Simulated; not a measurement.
# CmAs: what the smearing changes

Aim: hold CmAs and all else fixed and vary the smearing, to see how far energy and properties move.

Method: DFT, PBE, all-electron LAPW, scalar-relativistic.

## Step 1: The structure to begin with

Symmetry: Fm-3m, No. 225, cubic system. Conventional cell: a = 5.901 Å, b = 5.901 Å, c = 5.901 Å, α = 90.00°, β = 90.00°, γ = 90.00°. Around Cm (site symmetry m-3m) lie 6 As at 2.95 Å. Around As (site symmetry m-3m) lie 6 Cm at 2.95 Å.

Structure file:

```xyz
2
Lattice="0.0000 2.9505 2.9505 2.9505 0.0000 2.9505 2.9505 2.9505 0.0000" Properties=species:S:1:pos:R:3 pbc="T T T"
Cm    2.9505    2.9505    2.9505
As    0.0000    0.0000    0.0000
```

The cell comes from a crystallographic database entry that wasn't checked; take it as a given geometry, which may be far from equilibrium.

Atoms are numbered in the order of the input: Cm1, As2.

## Step 2: With Fermi–Dirac smearing of 0.28 eV

input.yaml

```yaml
crystal:
  lattice:
    - [0.0, 2.9505, 2.9505]
    - [2.9505, 0.0, 2.9505]
    - [2.9505, 2.9505, 0.0]
  atoms:
    - { symbol: Cm, position: [0.5, 0.5, 0.5], spin: 7.0 }
    - { symbol: As, position: [0.0, 0.0, 0.0] }
magnetization:
  spin_polarized: true
kpoints:
  mp_grid: { grid: [11, 11, 11] }
scf:
  occupations: { method: fermi_dirac, width: 0.28 }
hamiltonian:
  xc: pbe
  pseudopotentials: { kind: all_electron, lapw: { basis_error: 0.00025 } }
output:
  forces: true
  stress: true
  eigenvalues: true
```

The log of the run (excerpt; [...] marks lines left out):

```text
LAPW: plane waves up to 8.411 Å⁻¹, error target 2.5e-4 eV per atom; small_component_spin mean_spin; As in spheres of 1.370 Å, 23 of its electrons in bands, Dirac shells []; Cm in spheres of 1.581 Å, 34 of its electrons in bands, Dirac shells []
band count auto-derived: 41 (N_el = 57.0; filled up to band 29; 39 by the electrons, moments and atoms)
[...]
Pseudopotentials: kind: all_electron
Pseudopotential: Cm, LAPW, valence charge 34, Koelling and Harmon's equation, gaussian nucleus
Pseudopotential: As, LAPW, valence charge 23, Koelling and Harmon's equation, gaussian nucleus
Functional definition: PBE
[...]
Crystal: 2 atoms, lattice volume = 51.371 Å³
Basis set: ecut = 269.56419344848 eV, 531 PW (Γ), exchange–correlation at level 2
Bands: 41, of which v1, the nominal top of the filled ones, is band 29 counted from 1 (28 counted from 0)
Symmetry: 48 space group operations
Space group: Fm-3m (ITA 225), of the structure as read, at distance tolerance 3.7e-5 Å
Magnetic group: BNS 225.116 (UNI 1618), of the structure as read, at distance tolerance 3.7e-5 Å
k-points: 56 of 1331
[...]
Starting moments: Σ|m| = 7 μB on 1 of 2 sites
[...]
SCF iter   1: F=—  HF=-910509.871463 eV  |F-HF|=—  |Δ(HF+E_count)|=         —  Δρ=1.50e-2 (↑1.29e-2 ↓1.50e-2)  dr2=8.35e-1  dr2_m=2.57e-3  M=6.883 μB ∫|m|=7.020 μB  β_m=0.30  ethr=1.47e-3  ⟨swp⟩=2.0  Hψ=28468  notcnv=0
[...]
spin=Collinear: Kerker preconditioning applied to the charge; magnetization (m = ρ↑ − ρ↓) channel mixes plain (no charge-response kernel on spin).
[...]
the basis was enlarged: its passes take 1.6 MiB over the memory plan, 2 of 2 planned eigensolver slots
[...]
SCF iter  12: F=-910509.721983 eV  HF=-910509.721983 eV  |F-HF|=1.93e-8  |Δ(HF+E_count)|=   3.56e-8  Δρ=1.59e-6 (↑8.79e-7 ↓1.59e-6)  dr2=3.64e-9  dr2_m=3.23e-10  M=6.804 μB ∫|m|=7.045 μB  ethr=6.06e-11  ⟨swp⟩=2.5  Hψ=13512  notcnv=0
[...]
SCF converged after 12 iterations
Magnetization: 6.8039 μB (31.9020 up, 25.0980 down)
Absolute magnetization: 7.0449 μB (∫|ρ↑−ρ↓|)
Spin contamination: 0.0864 ħ² per cell (⟨S²⟩ above its minimum at these occupations)
Per-site moments (μB) at R_I (Å): [(6.766023996620746, 1.580535669301241), (-0.11665056112327221, 1.369964286732883)]
Free energy (F): -910509.721983 eV
[...]
E sigma→0 (E₀):  -910509.593641 eV
Entropy (-TS):   -0.256683 eV (-128.342 meV/atom)
Fermi energy:    16.079448 eV
[...]
--- Forces (eV/Å), atoms counted from 1 ---
  atom   1  Cm    -0.00000000     0.00000000    -0.00000000
  atom   2  As     0.00000000     0.00000000     0.00000000
[...]
--- Stress (GPa, compression-positive) ---
        1.009330      -0.000000      -0.000000
       -0.000000       1.009330      -0.000000
       -0.000000      -0.000000       1.009330
  P = ⅓ Tr σ = 1.0093 GPa (10.093 kbar)
--- Band table (eV; the first three rows and the last of 112) ---
[...]
```

Caution: an open 5f shell can settle in several states, and this one may not be the lowest; without spin-orbit coupling the 5f moments are spin alone, and levels and order of states can change in kind.

Wall time 36 s (1 thread, shared host).

Read from it: pressure 1.01 GPa; no gap; spin moments Cm1 6.77, As2 -0.12 μB.

## Step 3: With Gaussian smearing of 0.05 eV

input.yaml, as its differences from that of step 2:

```diff
@@ -13,3 +13,3 @@
 scf:
-  occupations: { method: fermi_dirac, width: 0.28 }
+  occupations: { method: gaussian, width: 0.05 }
 hamiltonian:
```

The log of the run (excerpt; [...] marks lines left out):

```text
LAPW: plane waves up to 8.411 Å⁻¹, error target 2.5e-4 eV per atom; small_component_spin mean_spin; As in spheres of 1.370 Å, 23 of its electrons in bands, Dirac shells []; Cm in spheres of 1.581 Å, 34 of its electrons in bands, Dirac shells []
[...]
Pseudopotentials: kind: all_electron
Pseudopotential: Cm, LAPW, valence charge 34, Koelling and Harmon's equation, gaussian nucleus
Pseudopotential: As, LAPW, valence charge 23, Koelling and Harmon's equation, gaussian nucleus
Functional definition: PBE
[...]
Crystal: 2 atoms, lattice volume = 51.371 Å³
Basis set: ecut = 269.56419344848 eV, 531 PW (Γ), exchange–correlation at level 2
Bands: 39, of which v1, the nominal top of the filled ones, is band 29 counted from 1 (28 counted from 0)
Symmetry: 48 space group operations
Space group: Fm-3m (ITA 225), of the structure as read, at distance tolerance 3.7e-5 Å
[...]
SCF converged after 12 iterations
Magnetization: 6.9796 μB (31.9898 up, 25.0102 down)
Absolute magnetization: 7.1558 μB (∫|ρ↑−ρ↓|)
Spin contamination: 0.0376 ħ² per cell (⟨S²⟩ above its minimum at these occupations)
Per-site moments (μB) at R_I (Å): [(6.877338654172007, 1.580535669301241), (-0.0852004891562359, 1.369964286732883)]
Free energy (F): -910509.636520 eV
[...]
E sigma→0 (E₀):  -910509.636397 eV
Entropy (-TS):   -0.000247 eV (-0.124 meV/atom)
Fermi energy:    16.251211 eV
[...]
--- Forces (eV/Å), atoms counted from 1 ---
  atom   1  Cm    -0.00000000    -0.00000000     0.00000000
  atom   2  As     0.00000000    -0.00000000    -0.00000000
[...]
--- Stress (GPa, compression-positive) ---
        1.044203      -0.000000       0.000000
       -0.000000       1.044203      -0.000000
        0.000000      -0.000000       1.044203
  P = ⅓ Tr σ = 1.0442 GPa (10.442 kbar)
--- Band table (eV; the first three rows and the last of 112) ---
[...]
```

Caution: an open 5f shell can settle in several states, and this one may not be the lowest; without spin-orbit coupling the 5f moments are spin alone, and levels and order of states can change in kind.

It took 31 s on 1 thread, shared host.

In short: pressure 1.04 GPa; no gap; spin moments Cm1 6.88, As2 -0.09 μB.

## Step 4: With Methfessel–Paxton smearing of 0.2 eV

input.yaml, as its differences from that of step 3:

```diff
@@ -13,3 +13,3 @@
 scf:
-  occupations: { method: gaussian, width: 0.05 }
+  occupations: { method: methfessel_paxton, width: 0.2 }
 hamiltonian:
```

The log of the run (excerpt; [...] marks lines left out):

```text
LAPW: plane waves up to 8.411 Å⁻¹, error target 2.5e-4 eV per atom; small_component_spin mean_spin; As in spheres of 1.370 Å, 23 of its electrons in bands, Dirac shells []; Cm in spheres of 1.581 Å, 34 of its electrons in bands, Dirac shells []
[...]
Pseudopotentials: kind: all_electron
Pseudopotential: Cm, LAPW, valence charge 34, Koelling and Harmon's equation, gaussian nucleus
Pseudopotential: As, LAPW, valence charge 23, Koelling and Harmon's equation, gaussian nucleus
Functional definition: PBE
[...]
Crystal: 2 atoms, lattice volume = 51.371 Å³
Basis set: ecut = 269.56419344848 eV, 531 PW (Γ), exchange–correlation at level 2
Bands: 39, of which v1, the nominal top of the filled ones, is band 29 counted from 1 (28 counted from 0)
Symmetry: 48 space group operations
Space group: Fm-3m (ITA 225), of the structure as read, at distance tolerance 3.7e-5 Å
[...]
SCF converged after 14 iterations
Magnetization: 6.9760 μB (31.9880 up, 25.0120 down)
Absolute magnetization: 7.1542 μB (∫|ρ↑−ρ↓|)
Spin contamination: 0.0401 ħ² per cell (⟨S²⟩ above its minimum at these occupations)
Per-site moments (μB) at R_I (Å): [(6.8764126065443065, 1.580535669301241), (-0.08620253621758422, 1.369964286732883)]
Free energy (F): -910509.635942 eV
[...]
E sigma→0 (E₀):  -910509.636222 eV
Entropy (-TS):   0.001122 eV (0.561 meV/atom)
Fermi energy:    16.251885 eV
[...]
--- Forces (eV/Å), atoms counted from 1 ---
  atom   1  Cm    -0.00000000    -0.00000000    -0.00000000
  atom   2  As     0.00000000    -0.00000000    -0.00000000
[...]
--- Stress (GPa, compression-positive) ---
        1.014015       0.000000       0.000000
        0.000000       1.014015      -0.000000
        0.000000      -0.000000       1.014015
  P = ⅓ Tr σ = 1.0140 GPa (10.140 kbar)
--- Band table (eV; the first three rows and the last of 112) ---
[...]
```

Caution: an open 5f shell can settle in several states, and this one may not be the lowest; without spin-orbit coupling the 5f moments are spin alone, and levels and order of states can change in kind.

It took 36 s on 1 thread, shared host.

Read from it: pressure 1.01 GPa; no gap; spin moments Cm1 6.88, As2 -0.09 μB.

## Step 5: With Fermi–Dirac smearing of 0.01 eV

input.yaml, as its differences from that of step 4:

```diff
@@ -13,3 +13,3 @@
 scf:
-  occupations: { method: methfessel_paxton, width: 0.2 }
+  occupations: { method: fermi_dirac, width: 0.01 }
 hamiltonian:
```

The log of the run (excerpt; [...] marks lines left out):

```text
LAPW: plane waves up to 8.411 Å⁻¹, error target 2.5e-4 eV per atom; small_component_spin mean_spin; As in spheres of 1.370 Å, 23 of its electrons in bands, Dirac shells []; Cm in spheres of 1.581 Å, 34 of its electrons in bands, Dirac shells []
[...]
Pseudopotentials: kind: all_electron
Pseudopotential: Cm, LAPW, valence charge 34, Koelling and Harmon's equation, gaussian nucleus
Pseudopotential: As, LAPW, valence charge 23, Koelling and Harmon's equation, gaussian nucleus
Functional definition: PBE
[...]
Crystal: 2 atoms, lattice volume = 51.371 Å³
Basis set: ecut = 269.56419344848 eV, 531 PW (Γ), exchange–correlation at level 2
Bands: 39, of which v1, the nominal top of the filled ones, is band 29 counted from 1 (28 counted from 0)
Symmetry: 48 space group operations
Space group: Fm-3m (ITA 225), of the structure as read, at distance tolerance 3.7e-5 Å
[...]
SCF converged after 11 iterations
Magnetization: 6.9804 μB (31.9902 up, 25.0098 down)
Absolute magnetization: 7.1562 μB (∫|ρ↑−ρ↓|)
Spin contamination: 0.0372 ħ² per cell (⟨S²⟩ above its minimum at these occupations)
Per-site moments (μB) at R_I (Å): [(6.87765456790472, 1.580535669301241), (-0.08498375179937057, 1.369964286732883)]
Free energy (F): -910509.636422 eV
[...]
E sigma→0 (E₀):  -910509.636380 eV
Entropy (-TS):   -0.000085 eV (-0.042 meV/atom)
Fermi energy:    16.255132 eV
[...]
--- Forces (eV/Å), atoms counted from 1 ---
  atom   1  Cm    -0.00000000    -0.00000000     0.00000000
  atom   2  As     0.00000000    -0.00000000    -0.00000000
[...]
--- Stress (GPa, compression-positive) ---
        1.048691      -0.000000       0.000000
       -0.000000       1.048691      -0.000000
        0.000000      -0.000000       1.048691
  P = ⅓ Tr σ = 1.0487 GPa (10.487 kbar)
--- Band table (eV; the first three rows and the last of 112) ---
[...]
```

Caution: an open 5f shell can settle in several states, and this one may not be the lowest; without spin-orbit coupling the 5f moments are spin alone, and levels and order of states can change in kind.

It took 30 s on 1 thread, shared host.

In short: pressure 1.05 GPa; no gap; spin moments Cm1 6.88, As2 -0.08 μB.

## Step 6: With tetrahedron filling

input.yaml, as its differences from that of step 5:

```diff
@@ -13,3 +13,3 @@
 scf:
-  occupations: { method: fermi_dirac, width: 0.01 }
+  occupations: { method: tetrahedron }
 hamiltonian:
```

The log of the run (excerpt; [...] marks lines left out):

```text
Warning: output.forces, output.stress, relax.cell or npt_langevin: where a Kohn–Sham band that disperses or a degenerate level is filled in part under the method tetrahedron, the forces or the stress that this run publishes need not agree with its energy (scf.occupations.method in the [...]
LAPW: plane waves up to 8.411 Å⁻¹, error target 2.5e-4 eV per atom; small_component_spin mean_spin; As in spheres of 1.370 Å, 23 of its electrons in bands, Dirac shells []; Cm in spheres of 1.581 Å, 34 of its electrons in bands, Dirac shells []
[...]
Pseudopotentials: kind: all_electron
Pseudopotential: Cm, LAPW, valence charge 34, Koelling and Harmon's equation, gaussian nucleus
Pseudopotential: As, LAPW, valence charge 23, Koelling and Harmon's equation, gaussian nucleus
Functional definition: PBE
[...]
davidson cushion auto → on  (no smearing: the cushion is to keep the highest requested band from converging to the state above it; pin scf.eigensolver.cushion to override)
Crystal: 2 atoms, lattice volume = 51.371 Å³
[...]
this state was not tested for a lower state beside it, because cold or Methfessel-Paxton smearing, or corrected tetrahedra, fill the levels in a way that the test cannot read (fill_not_monotonic; see scf.lower_state_search)
SCF converged after 14 iterations
Magnetization: 6.9755 μB (31.9878 up, 25.0122 down)
Absolute magnetization: 7.1541 μB (∫|ρ↑−ρ↓|)
Spin contamination: 0.0396 ħ² per cell (⟨S²⟩ above its minimum at these occupations)
Per-site moments (μB) at R_I (Å): [(6.876419302677149, 1.580535669301241), (-0.08634098780152044, 1.369964286732883)]
Free energy (F): -910509.635828 eV
[...]
E sigma→0 (E₀):  -910509.635828 eV
Entropy (-TS):   -0.000069 eV (-0.035 meV/atom)
Fermi energy:    16.299821 eV
[...]
--- Forces (eV/Å), atoms counted from 1 ---
  atom   1  Cm    -0.00000000     0.00000000    -0.00000000
  atom   2  As     0.00000000    -0.00000000    -0.00000000
[...]
--- Stress (GPa, compression-positive) ---
        1.006337      -0.000000       0.000000
       -0.000000       1.006337       0.000000
        0.000000       0.000000       1.006337
  P = ⅓ Tr σ = 1.0063 GPa (10.063 kbar)
--- Band table (eV; the first three rows and the last of 112) ---
[...]
```

Caution: an open 5f shell can settle in several states, and this one may not be the lowest; without spin-orbit coupling the 5f moments are spin alone, and levels and order of states can change in kind.

Wall time 33 s (1 thread, shared host).

This run gives: spin moments Cm1 6.88, As2 -0.09 μB.

## Step 7: The sweep in one table

| smearing | energy from the first row (meV/atom) | moment Cm1 (μB) | moment As2 (μB) | SCF cycles, all passes | time |
| --- | --- | --- | --- | --- | --- |
| Fermi–Dirac smearing of 0.28 eV | 0.00 | 6.77 | -0.12 | 12 | 36 s |
| Gaussian smearing of 0.05 eV | -21.38 | 6.88 | -0.09 | 12 | 31 s |
| Methfessel–Paxton smearing of 0.2 eV | -21.29 | 6.88 | -0.09 | 14 | 36 s |
| Fermi–Dirac smearing of 0.01 eV | -21.37 | 6.88 | -0.08 | 11 | 30 s |
| tetrahedron filling | -21.09 | 6.88 | -0.09 | 14 | 33 s |

Energies are those extrapolated to zero smearing.

## Step 8: What came out

| quantity | value |
| --- | --- |
| largest change of energy from «Fermi–Dirac smearing of 0.28 eV» (zero smearing) | -21.4 meV/atom (Gaussian smearing of 0.05 eV) |
| pressure, lowest to highest (LAPW) | 1.01 to 1.05 GPa |
| largest moment, lowest to highest (LAPW) | 6.77 to 6.88 μB |

**Reading.** Across the runs the energy spans 21.4 meV/atom. The pressure spans 0.04 GPa (LAPW, the tetrahedron run left out, since its derivatives are unreliable). No U acts on the open f shell, so these are results of the method and may differ from the real material's. The magnetic state is the one reached from the start moments in this cell; it needn't be the ground state. Spin-orbit coupling is left out, though the cell holds Cm; in elements this heavy it can shift bands and gaps by tenths of an eV.
